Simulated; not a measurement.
# RuW: a trial structure relaxed, part 3 of 3

The task: take a trial cell of RuW to zero force and stress.

DFT PBE, scalar-relativistic, plane waves, PAW. Earlier steps stand in the parts before.

## (4) Spin check on a coarse mesh

Contents of input.yaml:

```yaml
crystal:
  lattice:
    - [0.0, 2.8103446149, 2.8103446149]
    - [2.8103446149, 0.0, 2.8103446149]
    - [2.8103446149, 2.8103446149, 0.0]
  atoms:
    - { symbol: Ru, position: [0.75, 0.75, 0.75], spin: 1.0 }
    - { symbol: W, position: [0.0, 0.0, 0.0] }
basis:
  ecutwfc: 420
kpoints:
  mp_grid: { grid: [6, 6, 6] }
hamiltonian:
  xc: pbe
scf:
  occupations: { method: gaussian, width: 0.1 }
  lower_state_search: "off"
output:
  forces: true
  stress: true
  eigenvalues: true
  populations: true
magnetization:
  spin_polarized: true
```

On the command line:

```sh
$ dft run input.yaml --threads 1 --pin off --max-ram 2560MiB --backend cpu --events-out ev --progress --plain --runs-dir out
```

The log of the run, shortened:

```text
[...]
SCF converged after 15 iterations
Magnetization: -0.0000 μB (15.0000 up, 15.0000 down)
Absolute magnetization: 0.0000 μB (∫|ρ↑−ρ↓|, with the PAW one-centre terms)
Spin contamination: 0.0000 ħ² per cell (⟨S²⟩ above its minimum at these occupations)
Per-site moments (μB) at R_I (Å): [(-1.3045133212787495e-6, 1.0039548048305307), (2.099723593757048e-7, 1.0039548048305307)]
Free energy (F): -16260.541507 eV
[...]
--- Stress (GPa, compression-positive) ---
        0.332638       0.000000       0.000000
        0.000000       0.332638      -0.000000
        0.000000      -0.000000       0.332638
  P = ⅓ Tr σ = 0.3326 GPa (3.326 kbar)
--- Band table (eV; the first three rows and the last of 32) ---
[... band rows left out ...]
[...]
--- Löwdin populations: 2 sites ---
  site symbol       q [e]    m [muB]
     0     Ru     16.2311    -0.0000
     1      W     13.6032     0.0000
  spilling = 0.005524 (of n_electrons = 30.000000)
```

Run time: 4.1 s. Hardware: 1 thread of Arm Neoverse V2, shared host; peak memory 0.3 GiB.

Site by site:

| atom | Löwdin electrons |
| --- | --- |
| Ru1 | 16.23 |
| W2 | 13.60 |

The Löwdin counts miss 0.17 of the 30 electrons, which the atomic orbitals do not span, so they are no charges.

The same cell is solved with trial moments on Ru. The largest site moment that stays is 0.00 μB and the cell's total 0.00 μB. The workflow keeps spin only above 0.25 μB on a site, so the next run goes without spin.

## (5) Full relaxation

The end of the coarse run is made exact in the group found at a tolerance of 0.06 Å and reduced to its primitive cell.

Contents of input.yaml:

```yaml
crystal:
  lattice:
    - [0.0, 2.8103446149, 2.8103446149]
    - [2.8103446149, 0.0, 2.8103446149]
    - [2.8103446149, 2.8103446149, 0.0]
  atoms:
    - { symbol: Ru, position: [0.75, 0.75, 0.75] }
    - { symbol: W, position: [0.0, 0.0, 0.0] }
basis:
  ecutwfc: 420
kpoints:
  mp_grid: { grid: [18, 18, 18] }
hamiltonian:
  xc: pbe
scf:
  occupations: { method: gaussian, width: 0.1 }
output:
  forces: true
  stress: true
  eigenvalues: true
relax:
  adjacent_minimum: "off"
  f_tol: 0.01
  max_steps: 80
  cell: { stress_tol: 0.05 }
```

On the command line:

```sh
$ dft run input.yaml --threads 1 --pin off --max-ram 2560MiB --backend cpu --events-out ev --progress --plain --runs-dir out
```

The log of the run:

```text
Warning: RAYON_NUM_THREADS=1 ignored (pool sized by the plan → 1); use --threads N
[... 9 set-up lines as earlier in the session ...]
Crystal: 2 atoms, lattice volume = 44.392 Å³
Basis set: ecut = 420 eV, 893 PW (Γ), exchange–correlation on 54×54×54 points (8 copies of the dense FFT grid, shifted against one another)
Bands: 19, of which v1, the nominal top of the filled ones, is band 15 counted from 1 (14 counted from 0)
[... 1 set-up line as earlier in the session ...]
Space group: F-43m (ITA 216), of the structure as read, at distance tolerance 3.5e-5 Å
k-points: 195 of 5832 (time reversal used)
[... 8 set-up lines as earlier in the session ...]
SCF iter   1: F=—  HF=-16260.571151 eV  |F-HF|=—  |Δ(HF+E_count)|=         —  Δρ=6.47e-3  dr2=1.36e-2  ethr=1.77e-3  ⟨swp⟩=5.2  Hψ=17041  notcnv=0
preconditioner: auto → Kerker (q_TF=auto, 2.556 Å⁻¹)  [metal: Δε(μ)=0.015 eV  Ē_g=4.611 eV  σ=0.100 eV  W_gap=0.09  n_scr=14 (ndim 8)  ℏωp=20.9 eV  f_vac=0.000  D(μ)=0.90/eV (n_scr^D=0)]
SCF iter   2: F=—  HF=-16260.571607 eV  |F-HF|=—  |Δ(HF+E_count)|=   4.56e-4  Δρ=4.05e-3  dr2=6.58e-3  ethr=4.52e-5  ⟨swp⟩=1.3  Hψ=5429  notcnv=0
SCF iter   3: F=—  HF=-16260.572324 eV  |F-HF|=—  |Δ(HF+E_count)|=   7.17e-4  Δρ=7.23e-4  dr2=3.16e-4  ethr=2.19e-5  ⟨swp⟩=2.1  Hψ=5004  notcnv=0
SCF iter   4: F=—  HF=-16260.572377 eV  |F-HF|=—  |Δ(HF+E_count)|=   5.31e-5  Δρ=2.86e-4  dr2=6.06e-5  ethr=1.05e-6  ⟨swp⟩=2.1  Hψ=5834  notcnv=0
SCF iter   5: F=—  HF=-16260.572393 eV  |F-HF|=—  |Δ(HF+E_count)|=   1.60e-5  Δρ=4.94e-5  dr2=9.82e-7  ethr=2.02e-7  ⟨swp⟩=2.0  Hψ=5178  notcnv=0
SCF iter   6: F=-16260.572394 eV  HF=-16260.572394 eV  |F-HF|=3.99e-8  |Δ(HF+E_count)|=   7.17e-7  Δρ=1.19e-5  dr2=9.57e-8  ethr=3.33e-10  ⟨swp⟩=5.8  Hψ=16999  notcnv=0
SCF 1 converged in 6 iterations: F = -16260.572394 eV  dr2 = 9.57e-8
relax step   1: F+E_penalty+E_count = -16260.57239374 eV  Δ(F+E_penalty+E_count) = +0.000e0 eV  max|allowed force component| = 1.943e-16 eV/Å  Δτ_max = 0.0000 Å  P = +0.081 GPa  Ω = 44.392 Å³  (6 SCF iters, dr2 threshold 1.00e-7 eV, accepted)
Crystal: 2 atoms, lattice volume = 44.433 Å³
[... 2 set-up lines as earlier in the session ...]
iter 1 solved again at ethr=1.28e-8 eV; its pass at ethr=3.10e-3 eV (dr2=3.85e-6 eV) is discarded
SCF iter   1: F=—  HF=-16260.572380 eV  |F-HF|=—  |Δ(HF+E_count)|=         —  Δρ=7.45e-5  dr2=3.47e-6  ethr=1.28e-8  ⟨swp⟩=2.0  Hψ=18358  notcnv=0
preconditioner: auto → Kerker (q_TF=auto, 2.555 Å⁻¹)  [metal: Δε(μ)=0.014 eV  Ē_g=4.597 eV  σ=0.100 eV  W_gap=0.08  n_scr=14 (ndim 8)  ℏωp=20.8 eV  f_vac=0.000  D(μ)=0.92/eV (n_scr^D=8)]
SCF iter   2: F=—  HF=-16260.572384 eV  |F-HF|=—  |Δ(HF+E_count)|=   3.69e-6  Δρ=3.98e-5  dr2=9.27e-7  ethr=1.16e-8  ⟨swp⟩=1.0  Hψ=3705  notcnv=0
SCF iter   3: F=—  HF=-16260.572384 eV  |F-HF|=—  |Δ(HF+E_count)|=   8.36e-8  Δρ=6.51e-6  dr2=3.01e-8  ethr=3.09e-9  ⟨swp⟩=2.1  Hψ=4187  notcnv=0
iter 4 did not close the SCF: its close was put off for the readings that it lacked (scf_convergence_deferred on its scf_iter line)
SCF iter   4: F=-16260.572384 eV  HF=-16260.572384 eV  |F-HF|=2.80e-10  |Δ(HF+E_count)|=  1.42e-10  Δρ=2.24e-6  dr2=4.21e-9  ethr=1.00e-10  ⟨swp⟩=2.1  Hψ=5776  notcnv=0
iter 5 did not close the SCF: its close was put off for the readings that it lacked (scf_convergence_deferred on its scf_iter line)
SCF iter   5: F=-16260.572384 eV  HF=-16260.572384 eV  |F-HF|=4.00e-11  |Δ(HF+E_count)|=  4.33e-10  Δρ=6.46e-7  dr2=2.72e-10  ethr=1.40e-11  ⟨swp⟩=2.1  Hψ=5438  notcnv=0
SCF iter   6: F=-16260.572384 eV  HF=-16260.572384 eV  |F-HF|=0.00e0  |Δ(HF+E_count)|=  3.27e-11  Δρ=1.81e-7  dr2=1.68e-11  ethr=1.00e-12  ⟨swp⟩=1.7  Hψ=9874  notcnv=0
SCF 2 converged in 6 iterations: F = -16260.572384 eV  dr2 = 1.68e-11
relax step   2: F+E_penalty+E_count = -16260.57238376 eV  Δ(F+E_penalty+E_count) = +9.979e-6 eV  max|allowed force component| = 3.192e-16 eV/Å  Δτ_max = 0.0000 Å  P = -0.060 GPa  Ω = 44.433 Å³  energy of the carried Pulay correction = -1.276e-5 eV  (6 SCF iters, dr2 threshold 1.66e-8 eV, accepted)
Crystal: 2 atoms, lattice volume = 44.416 Å³
iter 1 solved again at ethr=2.44e-9 eV; its pass at ethr=3.10e-3 eV (dr2=7.31e-7 eV) is discarded
SCF iter   1: F=—  HF=-16260.572388 eV  |F-HF|=—  |Δ(HF+E_count)|=         —  Δρ=3.18e-5  dr2=6.66e-7  ethr=2.44e-9  ⟨swp⟩=2.0  Hψ=18358  notcnv=0
preconditioner: auto → Kerker (q_TF=auto, 2.556 Å⁻¹)  [metal: Δε(μ)=0.015 eV  Ē_g=4.598 eV  σ=0.100 eV  W_gap=0.09  n_scr=14 (ndim 8)  ℏωp=20.8 eV  f_vac=0.000  D(μ)=0.92/eV (n_scr^D=8)]
SCF iter   2: F=—  HF=-16260.572392 eV  |F-HF|=—  |Δ(HF+E_count)|=   3.87e-6  Δρ=1.68e-5  dr2=1.82e-7  ethr=2.22e-9  ⟨swp⟩=1.0  Hψ=3705  notcnv=0
iter 3 did not close the SCF: its close was put off for the readings that it lacked (scf_convergence_deferred on its scf_iter line)
SCF iter   3: F=-16260.572392 eV  HF=-16260.572392 eV  |F-HF|=1.93e-9  |Δ(HF+E_count)|=   2.56e-8  Δρ=2.54e-6  dr2=5.10e-9  ethr=6.06e-10  ⟨swp⟩=2.0  Hψ=4144  notcnv=0
iter 4 did not close the SCF: its close was put off for the readings that it lacked (scf_convergence_deferred on its scf_iter line)
SCF iter   4: F=-16260.572392 eV  HF=-16260.572392 eV  |F-HF|=7.82e-11  |Δ(HF+E_count)|=   1.00e-9  Δρ=8.43e-7  dr2=5.44e-10  ethr=1.70e-11  ⟨swp⟩=2.0  Hψ=5918  notcnv=0
iter 5 did not close the SCF: its close was put off for the readings that it lacked (scf_convergence_deferred on its scf_iter line)
SCF iter   5: F=-16260.572392 eV  HF=-16260.572392 eV  |F-HF|=3.64e-12  |Δ(HF+E_count)|=  4.73e-11  Δρ=2.36e-7  dr2=2.35e-11  ethr=1.81e-12  ⟨swp⟩=2.0  Hψ=5470  notcnv=0
SCF iter   6: F=-16260.572392 eV  HF=-16260.572392 eV  |F-HF|=7.28e-12  |Δ(HF+E_count)|=  1.46e-11  Δρ=5.61e-8  dr2=1.09e-12  ethr=1.00e-12  ⟨swp⟩=1.7  Hψ=9322  notcnv=0
SCF 3 converged in 6 iterations: F = -16260.572392 eV  dr2 = 1.09e-12
relax step   3: F+E_penalty+E_count = -16260.57239229 eV  Δ(F+E_penalty+E_count) = -8.530e-6 eV  max|allowed force component| = 3.099e-16 eV/Å  Δτ_max = 0.0000 Å  P = +0.000 GPa  Ω = 44.416 Å³  energy of the carried Pulay correction = -7.370e-6 eV  (6 SCF iters, dr2 threshold 8.85e-9 eV, accepted)
[... 1 set-up line as earlier in the session ...]
iter 1 solved again at ethr=3.04e-7 eV; its pass at ethr=3.10e-3 eV (dr2=9.11e-5 eV) is discarded
SCF iter   1: F=—  HF=-16260.572396 eV  |F-HF|=—  |Δ(HF+E_count)|=         —  Δρ=1.36e-6  dr2=1.80e-10  ethr=3.04e-7  ⟨swp⟩=3.0  Hψ=25150  notcnv=0
eigensolver tolerance schedule: the retry pair's looser diagonalisation over-reported the residual by 505464.76 of it (diagonalisation noise at an unbounded share of the residual, at the tolerance the schedule requests for it); recorded, not acted on — ethr = c·dr2/N_el stays at c = 1.0e-1
preconditioner: auto → Kerker (q_TF=auto, 2.556 Å⁻¹)  [metal: Δε(μ)=0.015 eV  Ē_g=4.599 eV  σ=0.100 eV  W_gap=0.08  n_scr=14 (ndim 8)  ℏωp=20.8 eV  f_vac=0.000  D(μ)=0.92/eV (n_scr^D=8)]
SCF iter   2: F=—  HF=-16260.572400 eV  |F-HF|=—  |Δ(HF+E_count)|=   4.25e-6  Δρ=9.20e-7  dr2=8.24e-11  ethr=1.00e-12  ⟨swp⟩=3.9  Hψ=10563  notcnv=0
SCF iter   3: F=—  HF=-16260.572400 eV  |F-HF|=—  |Δ(HF+E_count)|=  1.82e-12  Δρ=5.50e-7  dr2=2.88e-11  ethr=1.00e-12  ⟨swp⟩=1.0  Hψ=3705  notcnv=0
iter 4 did not close the SCF: its close was put off for the readings that it lacked (scf_convergence_deferred on its scf_iter line)
SCF iter   4: F=-16260.572400 eV  HF=-16260.572400 eV  |F-HF|=0.00e0  |Δ(HF+E_count)|=  1.46e-11  Δρ=3.27e-8  dr2=4.73e-13  ethr=1.00e-12  ⟨swp⟩=1.0  Hψ=3705  notcnv=0
iter 5 did not close the SCF: its close was put off for the readings that it lacked (scf_convergence_deferred on its scf_iter line)
SCF iter   5: F=-16260.572400 eV  HF=-16260.572400 eV  |F-HF|=3.64e-12  |Δ(HF+E_count)|=  3.64e-12  Δρ=1.40e-8  dr2=1.03e-13  ethr=1.00e-12  ⟨swp⟩=1.0  Hψ=3705  notcnv=0
iter 6 did not close the SCF: its close was put off for the readings that it lacked (scf_convergence_deferred on its scf_iter line)
SCF iter   6: F=-16260.572400 eV  HF=-16260.572400 eV  |F-HF|=3.64e-12  |Δ(HF+E_count)|=  5.46e-12  Δρ=6.44e-9  dr2=9.32e-15  ethr=1.00e-12  ⟨swp⟩=1.0  Hψ=3705  notcnv=0
iter 7 did not close the SCF: its close was put off for the readings that it lacked (scf_convergence_deferred on its scf_iter line)
SCF iter   7: F=-16260.572400 eV  HF=-16260.572400 eV  |F-HF|=0.00e0  |Δ(HF+E_count)|=  1.82e-12  Δρ=4.24e-9  dr2=3.28e-15  ethr=1.00e-12  ⟨swp⟩=1.0  Hψ=3705  notcnv=0
SCF iter   8: F=-16260.572400 eV  HF=-16260.572400 eV  |F-HF|=7.28e-12  |Δ(HF+E_count)|=  7.28e-12  Δρ=1.74e-9  dr2=5.84e-16  ethr=1.00e-12  ⟨swp⟩=2.0  Hψ=10919  notcnv=0
SCF 4 converged in 8 iterations: F = -16260.572400 eV  dr2 = 5.84e-16
relax step   4: F+E_penalty+E_count = -16260.57239993 eV  Δ(F+E_penalty+E_count) = -7.647e-6 eV  max|allowed force component| = 2.637e-16 eV/Å  Δτ_max = 0.0000 Å  P = -0.000 GPa  Ω = 44.416 Å³  stress off target by 6.40e-5 GPa  SCF on the basis re-selected at this cell (its energy is not comparable with the rows above)  (8 SCF iters)
basis re-selected at this cell: Δ(F+E_penalty+E_count) = -7.647e-6 eV, ΔP = -0.000 GPa vs the last step (what re-selecting the basis moved, of the pressure what is left beyond the Pulay correction that the steps carried, after the strain that the cell walked since its last selection, with what the two solves' SCF thresholds leave and, on support functions, any second-order correction that the steps lacked; it is no measure of the basis error at this ecutwfc). This SCF's stress stands 6.40e-5 GPa from its target on what of the cell is left free (relax.cell.stress_tol is 5.00e-2 GPa) and its largest allowed force component is 2.64e-16 eV/Å (relax.f_tol is 1.00e-2 eV/Å): within both
SCF converged after 8 iterations
Free energy (F): -16260.572400 eV
Harris-Foulkes:  -16260.572400 eV  (|F-HF|=7.28e-12)
Internal energy: -16260.567789 eV  (E = F + TS)
E sigma→0 (E₀):  -16260.570095 eV
Entropy (-TS):   -0.004611 eV (-2.305 meV/atom)
Fermi energy:    13.597354 eV
--- Per-component energies (eV) ---
  E_band       = -401.842520
  E_kinetic    = 961.281945
  E_local      = -3065.787167  (includes V_loc(G=0)·N_el)
  E_nonlocal   = 348.614471
  E_hartree    = 1087.822287
  E_xc         = -453.557184
  E_vxc        = -472.727475  (∫ρ·V_xc dr)
  E_paw        = -12024.693335  (= ΣΔE_a)
  E_vpaw       = -348.868629  (= ΣTr[D̂ρ^β])
  E_aug_tail   = -0.000240  (compensation charges beyond the density's cutoff)
  E_ewald      = -3114.248566
  E_smearing   = -0.004611  (= −TS)
  E_closure    = -0.000000  (closes the sum)
  Σ components = -16260.572400   (vs F -16260.572400, Δ=0.00e0)
--- Forces (eV/Å), atoms counted from 1 ---
  atom   1  Ru    -0.00000000     0.00000000    -0.00000000
  atom   2  W      0.00000000     0.00000000     0.00000000
  max |Σ_I F_I| component: 1.02e-16 eV/Å
--- Stress (GPa, compression-positive) ---
       -0.000064       0.000000       0.000000
        0.000000      -0.000064      -0.000000
        0.000000       0.000000      -0.000064
  P = ⅓ Tr σ = -0.0001 GPa (-0.001 kbar)
--- Band table (eV; the first three rows and the last of 195) ---
  k-point 0: bands = ["-60.3327", "-58.5986", "-28.7373", "-28.7373", "-28.7373", "-24.5201", "-24.5201", "-24.5201", "7.5316", "10.4892", "10.4892", "11.1477", "11.1477", "11.1477", "14.1006", "14.1006", "14.1006", "17.0398", "17.0398"]
  k-point 1: bands = ["-60.3322", "-58.5992", "-28.7379", "-28.7379", "-28.7371", "-24.5205", "-24.5192", "-24.5192", "7.5875", "10.4565", "10.4565", "11.1425", "11.1997", "11.1997", "14.0340", "14.0961", "14.0961", "17.0323", "17.0323"]
  k-point 2: bands = ["-60.3307", "-58.6010", "-28.7398", "-28.7398", "-28.7368", "-24.5217", "-24.5169", "-24.5169", "7.7522", "10.3906", "10.3906", "11.1288", "11.3163", "11.3163", "13.8480", "14.0902", "14.0902", "17.0095", "17.0095"]
  k-point 194: bands = ["-60.3095", "-58.6259", "-28.7876", "-28.7841", "-28.6895", "-24.5756", "-24.4689", "-24.4610", "9.6940", "9.7294", "10.8430", "11.5630", "12.0743", "12.6122", "12.8929", "13.3380", "16.6855", "16.9270", "17.2759"]
--- Relaxed structure (3 steps of the walk, 3 accepted, 1 SCFs on fresh bases) ---
  F+E_penalty+E_count = -16260.57239993 eV   max|allowed force component| = 2.637e-16 eV/Å   (the final SCF, on the basis selected at the relaxed cell)
  cell:  # Å, volume = 44.4156 Å³
    - [-2.7833469729692163e-33, 2.810833559672449, 2.810833559672449]
    - [2.810833559672449, -4.821495786127453e-33, 2.810833559672449]
    - [2.810833559672449, 2.810833559672449, -7.337335727369651e-33]
  atoms:
    - { symbol: Ru, position: [0.7499999999999999, 0.7499999999999999, 0.7499999999999999] }
    - { symbol: W, position: [-7.0671591114458705e-34, 8.009446992971986e-34, 1.1178960776287105e-33] }
```

Run time: 52 s. Hardware: 1 thread of Arm Neoverse V2, shared host; peak memory 0.46 GiB.

Step by step:

| step | E - E(step 1) (eV/cell) | largest force component (eV/Å) | pressure (GPa) | volume (Å³) |
| --- | --- | --- | --- | --- |
| 1 | 0.0000 | 0.0000 | 0.08 | 44.39 |
| 2 | 0.0000 | 0.0000 | -0.06 | 44.43 |
| 3 | 0.0000 | 0.0000 | 0.00 | 44.42 |
| 4 | 0.0000 | 0.0000 | 0.00 | 44.42 |

Step 1 is the start. Step 4 repeats the geometry before it on a plane-wave basis chosen anew for that cell, so its energy need not be comparable with the rows above.

Lengths and angles in the start's conventional setting:

|  | before | after | change |
| --- | --- | --- | --- |
| a (Å) | 5.621 | 5.622 | 0.0 % |
| b (Å) | 5.621 | 5.622 | 0.0 % |
| c (Å) | 5.621 | 5.622 | 0.0 % |
| volume (Å³/atom) | 22.20 | 22.21 | +0.1 % |
| shortest distance (Å) | 2.434 | 2.434 | 0.0 % |
| space group (0.01 Å) | F-43m | F-43m | same |

The run keeps the 24 symmetry operations of the start, so it could not have lowered the symmetry.

## (6) What came out

What follows sums up all 3 parts. Changes of volume or cell count from the first structure of part 1.

```
                              quantity                                                                      value
symmetry at the end (tolerance 0.05 Å)                                                space group F-43m (No. 216)
                     conventional cell  a = 5.622 Å, b = 5.622 Å, c = 5.622 Å, α = 90.00°, β = 90.00°, γ = 90.00°
                                volume                                                              22.21 Å³/atom
              energy over the elements                                                              +1.47 eV/atom
                       gap on the mesh                                                               none (metal)
```

What this shows: The space group F-43m (No. 216) is kept, and the volume per atom grows by 49.2 % from the first guess. The formation energy is positive, so the separate elements lie lower. No finished test with a distortion of lower symmetry is shown, so the end may be a saddle point. The runs treat W without spin-orbit coupling. Other magnetic orders were not searched.
